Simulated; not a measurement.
# FePt3: tests of the settings, part 2 of 4

Aim, for FePt3: test the SCF method.

DFT PBE, scalar-relativistic, plane waves, PAW. Earlier steps stand in the parts before.

## Step 4: SCF method: msr1

The input, input.yaml:

```yaml
crystal:
  lattice:
    - [3.864, 0.0, 0.0]
    - [0.0, 3.864, 0.0]
    - [0.0, 0.0, 3.864]
  atoms:
    - { symbol: Fe, position: [0.0, 0.0, 0.0], spin: 3.6 }
    - { symbol: Pt, position: [0.0, 0.5, 0.5], spin: 0.42 }
    - { symbol: Pt, position: [0.5, 0.0, 0.5], spin: 0.42 }
    - { symbol: Pt, position: [0.5, 0.5, 0.0], spin: 0.42 }
basis:
  ecutwfc: 420
kpoints:
  mp_grid: { grid: [12, 12, 12] }
hamiltonian:
  xc: pbe
scf:
  occupations: { method: gaussian, width: 0.1 }
  mixing: { algorithm: msr1 }
  max_iter: 120
  lower_state_search: "off"
  initial_density: { chi_scale: 0, normalization: atom }
output:
  forces: true
  stress: true
  eigenvalues: true
  populations: true
magnetization:
  spin_polarized: true
```

The run is started by

```
> dft run input.yaml --threads 1 --pin off --max-ram 2560MiB --backend cpu --events-out ev --progress --plain --runs-dir out
```

Log:

```text
Warning: RAYON_NUM_THREADS=1 ignored (pool sized by the plan → 1); use --threads N
Engine: dft, x86_64-unknown-linux-gnu
Pseudopotentials: kind: paw
Pseudopotential: Fe, paw, valence charge 16, recommended cutoff 420 eV (normal), Fe.paw
Pseudopotential: Pt, paw, valence charge 18, recommended cutoff 420 eV (normal), Pt.paw
Functional definition: PBE
  parameter kappa = 0.804
  parameter beta = 0.06672455060314922
  exchange = pbe_x(kappa = kappa, mu = beta*pi^2/3)
  correlation = pbe_c(beta = beta)
Crystal: 4 atoms, lattice volume = 57.691 Å³
Basis set: ecut = 420 eV, 1141 PW (Γ), exchange–correlation on 54×54×54 points (8 copies of the dense FFT grid, shifted against one another)
Bands: 45, of which v1, the nominal top of the filled ones, is band 35 counted from 1 (34 counted from 0)
Symmetry: 48 space group operations
Space group: Pm-3m (ITA 221), of the structure as read, at distance tolerance 3.9e-5 Å
Magnetic group: BNS 221.92 (UNI 1594), of the structure as read, at distance tolerance 3.9e-5 Å
k-points: 84 of 1728
Non-local potential: Fe, projectors of the file, l = 0: 3, l = 1: 2, l = 2: 3, l = 3: 1
Non-local potential: Pt, projectors of the file, l = 0: 3, l = 1: 2, l = 2: 2, l = 3: 1
PAW form: soft (Blöchl's): semilocal exchange-correlation on the pseudo side does not see the compensation charge
PAW one-centre angular grid: Fe, 590 points (default); XC on 64 Gauss nodes
PAW one-centre angular grid: Pt, 590 points (default); XC on 64 Gauss nodes
Initial density: superposition of atomic densities (neutral atoms: chi_scale 0, normalization atom)
Starting moments: Σ|m| = 4.86 μB on 4 of 4 sites
Initial wavefunctions: pseudopotential atomic-orbital guess
Functional: x = pbe(κ = 0.804, μ = 0.2195149727645171), c = pbe(β = 0.06672455060314922)
SCF iter   1: F=—  HF=-42054.195311 eV  |F-HF|=—  |Δ(HF+E_count)|=         —  Δρ=2.18e-1 (↑7.81e-2 ↓2.18e-1)  dr2=5.55e1  dr2_m=5.15e0  M=2.500 μB ∫|m|=2.563 μB  β_m=0.30  ethr=3.10e-3  ⟨swp⟩=5.7  Hψ=24586  notcnv=0  defer=57
preconditioner: auto → Kerker (q_TF=auto, 2.818 Å⁻¹)  [metal: Δε(μ)=0.014 eV  Ē_g=9.348 eV  σ=0.100 eV  W_gap=0.08  n_scr=26 (ndim 8)  ℏωp=30.1 eV  f_vac=0.000  D(μ)=3.47/eV (n_scr^D=32)]
spin=Collinear: Kerker preconditioning applied to the charge; magnetization (m = ρ↑ − ρ↓) channel mixes plain (no charge-response kernel on spin).
SCF iter   2: F=—  HF=-42053.246989 eV  |F-HF|=—  |Δ(HF+E_count)|=   9.48e-1  Δρ=1.43e-1 (↑1.06e-1 ↓1.43e-1)  dr2=3.16e1  dr2_m=3.71e-1  M=4.071 μB ∫|m|=4.115 μB  β_m=0.30  ethr=3.10e-3  ⟨swp⟩=3.2  Hψ=16602  notcnv=0  defer=501
SCF iter   3: F=—  HF=-42050.498321 eV  |F-HF|=—  |Δ(HF+E_count)|=    2.75e0  Δρ=3.63e-2 (↑2.18e-2 ↓3.63e-2)  dr2=1.37e0  dr2_m=7.81e-2  M=4.082 μB ∫|m|=4.141 μB  β_m=0.30  ethr=3.10e-3  ⟨swp⟩=3.0  Hψ=15780  notcnv=0  defer=605
SCF iter   4: F=—  HF=-42050.344670 eV  |F-HF|=—  |Δ(HF+E_count)|=   1.54e-1  Δρ=4.65e-2 (↑2.88e-2 ↓4.65e-2)  dr2=3.41e0  dr2_m=5.85e-2  M=3.543 μB ∫|m|=3.655 μB  β_m=0.30  ethr=1.96e-3  ⟨swp⟩=2.4  Hψ=14831  notcnv=0  defer=520
SCF iter   5: F=—  HF=-42050.372494 eV  |F-HF|=—  |Δ(HF+E_count)|=   2.78e-2  Δρ=7.23e-2 (↑1.18e-2 ↓7.23e-2)  dr2=3.45e0  dr2_m=7.67e-1  M=4.460 μB ∫|m|=4.552 μB  β_m=0.30  ethr=1.96e-3  ⟨swp⟩=2.3  Hψ=12548  notcnv=0  defer=508
SCF iter   6: F=—  HF=-42050.242237 eV  |F-HF|=—  |Δ(HF+E_count)|=   1.30e-1  Δρ=1.21e-2 (↑1.21e-2 ↓8.01e-3)  dr2=1.73e-1  dr2_m=2.44e-2  M=4.115 μB ∫|m|=4.223 μB  β_m=1.00  ethr=1.96e-3  ⟨swp⟩=2.0  Hψ=9673  notcnv=0  defer=509
SCF iter   7: F=—  HF=-42050.254575 eV  |F-HF|=—  |Δ(HF+E_count)|=   1.23e-2  Δρ=2.51e-2 (↑6.97e-3 ↓2.51e-2)  dr2=3.40e-1  dr2_m=1.21e-1  M=4.408 μB ∫|m|=4.542 μB  β_m=1.00  ethr=2.47e-4  ⟨swp⟩=2.2  Hψ=9971  notcnv=0  defer=517
SCF iter   8: F=—  HF=-42050.245406 eV  |F-HF|=—  |Δ(HF+E_count)|=   9.17e-3  Δρ=1.68e-2 (↑9.39e-3 ↓1.68e-2)  dr2=5.22e-1  dr2_m=8.38e-3  M=4.475 μB ∫|m|=4.620 μB  β_m=0.30  ethr=2.47e-4  ⟨swp⟩=1.1  Hψ=7268  notcnv=0  defer=513
SCF iter   9: F=—  HF=-42050.249685 eV  |F-HF|=—  |Δ(HF+E_count)|=   4.28e-3  Δρ=8.57e-3 (↑7.78e-3 ↓8.57e-3)  dr2=1.99e-1  dr2_m=3.39e-4  M=4.439 μB ∫|m|=4.587 μB  β_m=1.00  ethr=2.47e-4  ⟨swp⟩=1.0  Hψ=7366  notcnv=0  defer=513
SCF iter  10: F=—  HF=-42050.249394 eV  |F-HF|=—  |Δ(HF+E_count)|=   2.92e-4  Δρ=5.42e-3 (↑5.06e-3 ↓5.42e-3)  dr2=2.27e-4  dr2_m=1.45e-2  M=4.354 μB ∫|m|=4.509 μB  β_m=0.30  ethr=2.47e-4  ⟨swp⟩=1.5  Hψ=7912  notcnv=0  defer=512
SCF iter  11: F=—  HF=-42050.255683 eV  |F-HF|=—  |Δ(HF+E_count)|=   6.29e-3  Δρ=3.90e-3 (↑3.55e-3 ↓3.90e-3)  dr2=1.67e-4  dr2_m=7.28e-3  M=4.357 μB ∫|m|=4.513 μB  β_m=0.30  ethr=3.25e-7  ⟨swp⟩=2.0  Hψ=12628  notcnv=0  defer=508
SCF iter  12: F=—  HF=-42050.259173 eV  |F-HF|=—  |Δ(HF+E_count)|=   3.49e-3  Δρ=2.87e-3 (↑2.87e-3 ↓9.80e-4)  dr2=2.28e-3  dr2_m=1.92e-3  M=4.373 μB ∫|m|=4.529 μB  β_m=0.30  ethr=2.38e-7  ⟨swp⟩=2.0  Hψ=12959  notcnv=0  defer=508
SCF iter  13: F=—  HF=-42050.260709 eV  |F-HF|=—  |Δ(HF+E_count)|=   1.54e-3  Δρ=2.15e-3 (↑2.15e-3 ↓4.82e-4)  dr2=2.79e-3  dr2_m=8.09e-4  M=4.377 μB ∫|m|=4.534 μB  β_m=0.30  ethr=2.38e-7  ⟨swp⟩=2.0  Hψ=10987  notcnv=0  defer=508
Mixer restart at iter 13: flushing history
spin-set hold released at iteration 13 (site moments contracting): the magnetisation degrees of freedom join the quasi-Newton model from the next iteration; the mixer history was flushed
SCF iter  14: F=—  HF=-42050.261665 eV  |F-HF|=—  |Δ(HF+E_count)|=   9.56e-4  Δρ=3.91e-3 (↑9.97e-4 ↓3.91e-3)  dr2=5.84e-3  dr2_m=3.10e-3  M=4.350 μB ∫|m|=4.508 μB  β_m=0.17  ethr=2.38e-7  ⟨swp⟩=2.0  Hψ=12378  notcnv=0  defer=508  recentre
SCF iter  15: F=—  HF=-42050.261361 eV  |F-HF|=—  |Δ(HF+E_count)|=   3.04e-4  Δρ=1.66e-3 (↑1.66e-3 ↓4.89e-4)  dr2=1.38e-3  dr2_m=5.47e-4  M=4.375 μB ∫|m|=4.532 μB  β_m=0.08  ethr=2.38e-7  ⟨swp⟩=2.0  Hψ=12552  notcnv=0  defer=508
SCF iter  16: F=—  HF=-42050.261858 eV  |F-HF|=—  |Δ(HF+E_count)|=   4.98e-4  Δρ=1.02e-3 (↑1.02e-3 ↓9.98e-4)  dr2=1.55e-5  dr2_m=5.30e-4  M=4.369 μB ∫|m|=4.527 μB  β_m=0.30  ethr=2.38e-7  ⟨swp⟩=2.0  Hψ=11016  notcnv=0  defer=506
SCF iter  17: F=—  HF=-42050.262372 eV  |F-HF|=—  |Δ(HF+E_count)|=   5.13e-4  Δρ=2.99e-4 (↑1.93e-4 ↓2.99e-4)  dr2=7.72e-6  dr2_m=2.90e-5  M=4.371 μB ∫|m|=4.531 μB  β_m=0.69  ethr=2.21e-8  ⟨swp⟩=2.1  Hψ=12853  notcnv=0  defer=506
SCF iter  18: F=—  HF=-42050.262408 eV  |F-HF|=—  |Δ(HF+E_count)|=   3.69e-5  Δρ=1.22e-4 (↑3.96e-5 ↓1.22e-4)  dr2=1.14e-5  dr2_m=1.83e-6  M=4.374 μB ∫|m|=4.535 μB  β_m=0.84  ethr=1.10e-8  ⟨swp⟩=2.0  Hψ=12480  notcnv=0  defer=506
SCF iter  19: F=—  HF=-42050.262409 eV  |F-HF|=—  |Δ(HF+E_count)|=   6.62e-7  Δρ=1.17e-4 (↑2.90e-5 ↓1.17e-4)  dr2=1.27e-5  dr2_m=1.29e-6  M=4.375 μB ∫|m|=4.535 μB  β_m=0.92  ethr=1.10e-8  ⟨swp⟩=1.0  Hψ=7064  notcnv=0  defer=506
SCF iter  20: F=—  HF=-42050.262409 eV  |F-HF|=—  |Δ(HF+E_count)|=   5.61e-7  Δρ=2.79e-6 (↑2.41e-6 ↓2.79e-6)  dr2=8.12e-9  dr2_m=6.83e-10  M=4.374 μB ∫|m|=4.535 μB  β_m=0.93  ethr=1.10e-8  ⟨swp⟩=1.1  Hψ=7082  notcnv=0  defer=506
SCF iter  21: F=-42050.262408 eV  HF=-42050.262409 eV  |F-HF|=1.37e-8  |Δ(HF+E_count)|=  6.77e-10  Δρ=4.24e-6 (↑9.06e-7 ↓4.24e-6)  dr2=1.61e-8  dr2_m=1.86e-9  M=4.374 μB ∫|m|=4.535 μB  ethr=1.16e-11  ⟨swp⟩=6.7  Hψ=28141  notcnv=0
SCF 1 converged in 21 iterations: F = -42050.262408 eV  dr2 = 1.61e-8
SCF converged after 21 iterations
Magnetization: 4.3742 μB (37.1871 up, 32.8129 down)
Absolute magnetization: 4.5354 μB (∫|ρ↑−ρ↓|, with the PAW one-centre terms)
Spin contamination: 0.0988 ħ² per cell (⟨S²⟩ above its minimum at these occupations)
Per-site moments (μB) at R_I (Å): [(3.26905951587049, 1.127057498533238), (0.3838935461657491, 1.127057498533238), (0.3838935461657486, 1.127057498533238), (0.38389354616574944, 1.127057498533238)]
Free energy (F): -42050.262408 eV
Harris-Foulkes:  -42050.262409 eV  (|F-HF|=1.37e-8)
Internal energy: -42050.242678 eV  (E = F + TS)
E sigma→0 (E₀):  -42050.252543 eV
Entropy (-TS):   -0.019731 eV (-4.933 meV/atom)
Fermi energy:    22.307421 eV
--- Per-component energies (eV) ---
  E_band       = -622.942957
  E_kinetic    = 2260.406200
  E_local      = -6564.657005  (includes V_loc(G=0)·N_el)
  E_nonlocal   = 822.198910
  E_hartree    = 2543.943447
  E_xc         = -903.824668
  E_vxc        = -1061.122463  (∫ρ·V_xc dr)
  E_paw        = -29730.518605  (= ΣΔE_a)
  E_vpaw       = -1167.654087  (= ΣTr[D̂ρ^β])
  E_aug_tail   = 0.001453  (compensation charges beyond the density's cutoff)
  E_ewald      = -10477.792411
  E_smearing   = -0.019731  (= −TS)
  E_closure    = 0.000000  (closes the sum)
  Σ components = -42050.262408   (vs F -42050.262408, Δ=0.00e0)
--- Forces (eV/Å), atoms counted from 1 ---
  atom   1  Fe    -0.00000000     0.00000000    -0.00000000
  atom   2  Pt     0.00000000     0.00000000    -0.00000000
  atom   3  Pt     0.00000000    -0.00000000    -0.00000000
  atom   4  Pt     0.00000000     0.00000000     0.00000000
  max |Σ_I F_I| component: 7.94e-29 eV/Å
--- Stress (GPa, compression-positive) ---
        9.202462      -0.000000       0.000000
        0.000000       9.202462       0.000000
        0.000000       0.000000       9.202462
  P = ⅓ Tr σ = 9.2025 GPa (92.025 kbar)
--- Band table (eV; the first three rows and the last of 168) ---
  k-point 0 ↑: bands = ["-76.4676", "-76.4262", "-76.4262", "-67.3432", "-33.3774", "-33.3774", "-33.3774", "-30.8980", "-30.8980", "-30.8980", "-30.6538", "-30.6538", "-30.6538", "-30.5272", "-30.5272", "-30.5272", "12.0870", "14.8349", "15.4642", "15.4642", "15.6883", "15.6883", "15.6883", "18.3848", "18.3848", "18.3848", "19.8216", "19.8216", "21.2593", "21.2593", "21.2593", "21.4198", "21.4198", "22.2277", "22.7233", "22.7233", "22.7233", "23.8213", "23.8213", "23.8213", "30.6969", "30.6969", "31.9425", "33.0839", "33.0839"]
  k-point 1 ↑: bands = ["-76.4669", "-76.4268", "-76.4262", "-67.3432", "-33.3772", "-33.3772", "-33.3772", "-30.8946", "-30.8946", "-30.8923", "-30.6547", "-30.6547", "-30.6540", "-30.5340", "-30.5299", "-30.5299", "12.1797", "14.8959", "15.4936", "15.5352", "15.7225", "15.7427", "15.7427", "18.3349", "18.4229", "18.4229", "19.7766", "19.8342", "21.0473", "21.0473", "21.2546", "21.3203", "21.3998", "22.1433", "22.2986", "22.2986", "22.7235", "23.3766", "24.4096", "24.4096", "30.6537", "30.7875", "32.1285", "33.1504", "33.1504"]
  k-point 2 ↑: bands = ["-76.4651", "-76.4286", "-76.4262", "-67.3432", "-33.3769", "-33.3769", "-33.3767", "-30.8849", "-30.8849", "-30.8752", "-30.6577", "-30.6577", "-30.6547", "-30.5540", "-30.5374", "-30.5374", "12.4530", "15.0699", "15.5736", "15.7411", "15.8228", "15.9050", "15.9050", "18.1917", "18.5369", "18.5369", "19.6478", "19.8699", "20.4754", "20.4754", "21.0334", "21.2423", "21.3330", "21.7397", "21.7397", "21.9077", "22.3490", "22.7242", "25.4185", "25.4185", "30.4897", "30.5327", "33.1228", "33.1228", "33.2332"]
  k-point 83 ↓: bands = ["-76.2088", "-76.2088", "-76.2088", "-63.6110", "-30.7655", "-30.5810", "-30.5810", "-30.5810", "-30.2870", "-30.2870", "-30.2401", "-30.2401", "-30.2401", "-29.7050", "-29.7050", "-29.7050", "15.3203", "15.3434", "15.3434", "15.3434", "18.3507", "18.3507", "18.3507", "19.2429", "19.2429", "19.2429", "20.0048", "20.0048", "21.5615", "21.5615", "21.5615", "21.7645", "22.5616", "22.5616", "22.5616", "23.1239", "23.1239", "23.1239", "23.3679", "23.3679", "28.0324", "28.0324", "28.0324", "29.8727", "37.0171"]
--- Löwdin populations: 4 sites ---
  site symbol       q [e]    m [muB]
     0     Fe     15.4282     3.2237
     1     Pt     17.9593     0.4096
     2     Pt     17.9593     0.4096
     3     Pt     17.9593     0.4096
  spilling = 0.009914 (of n_electrons = 70.000000)
```

It took 39 s on 1 thread of Intel Xeon at 2.70GHz, shared host; peak memory 0.57 GiB.

Read-out: -10512.5631 eV/atom at zero smearing, pressure 9.20 GPa and no gap on the mesh. Site moments in spheres: Fe +3.27, Pt +0.38 (×3) μB; cell moment 4.37 μB.

[end of part 2 of 4]
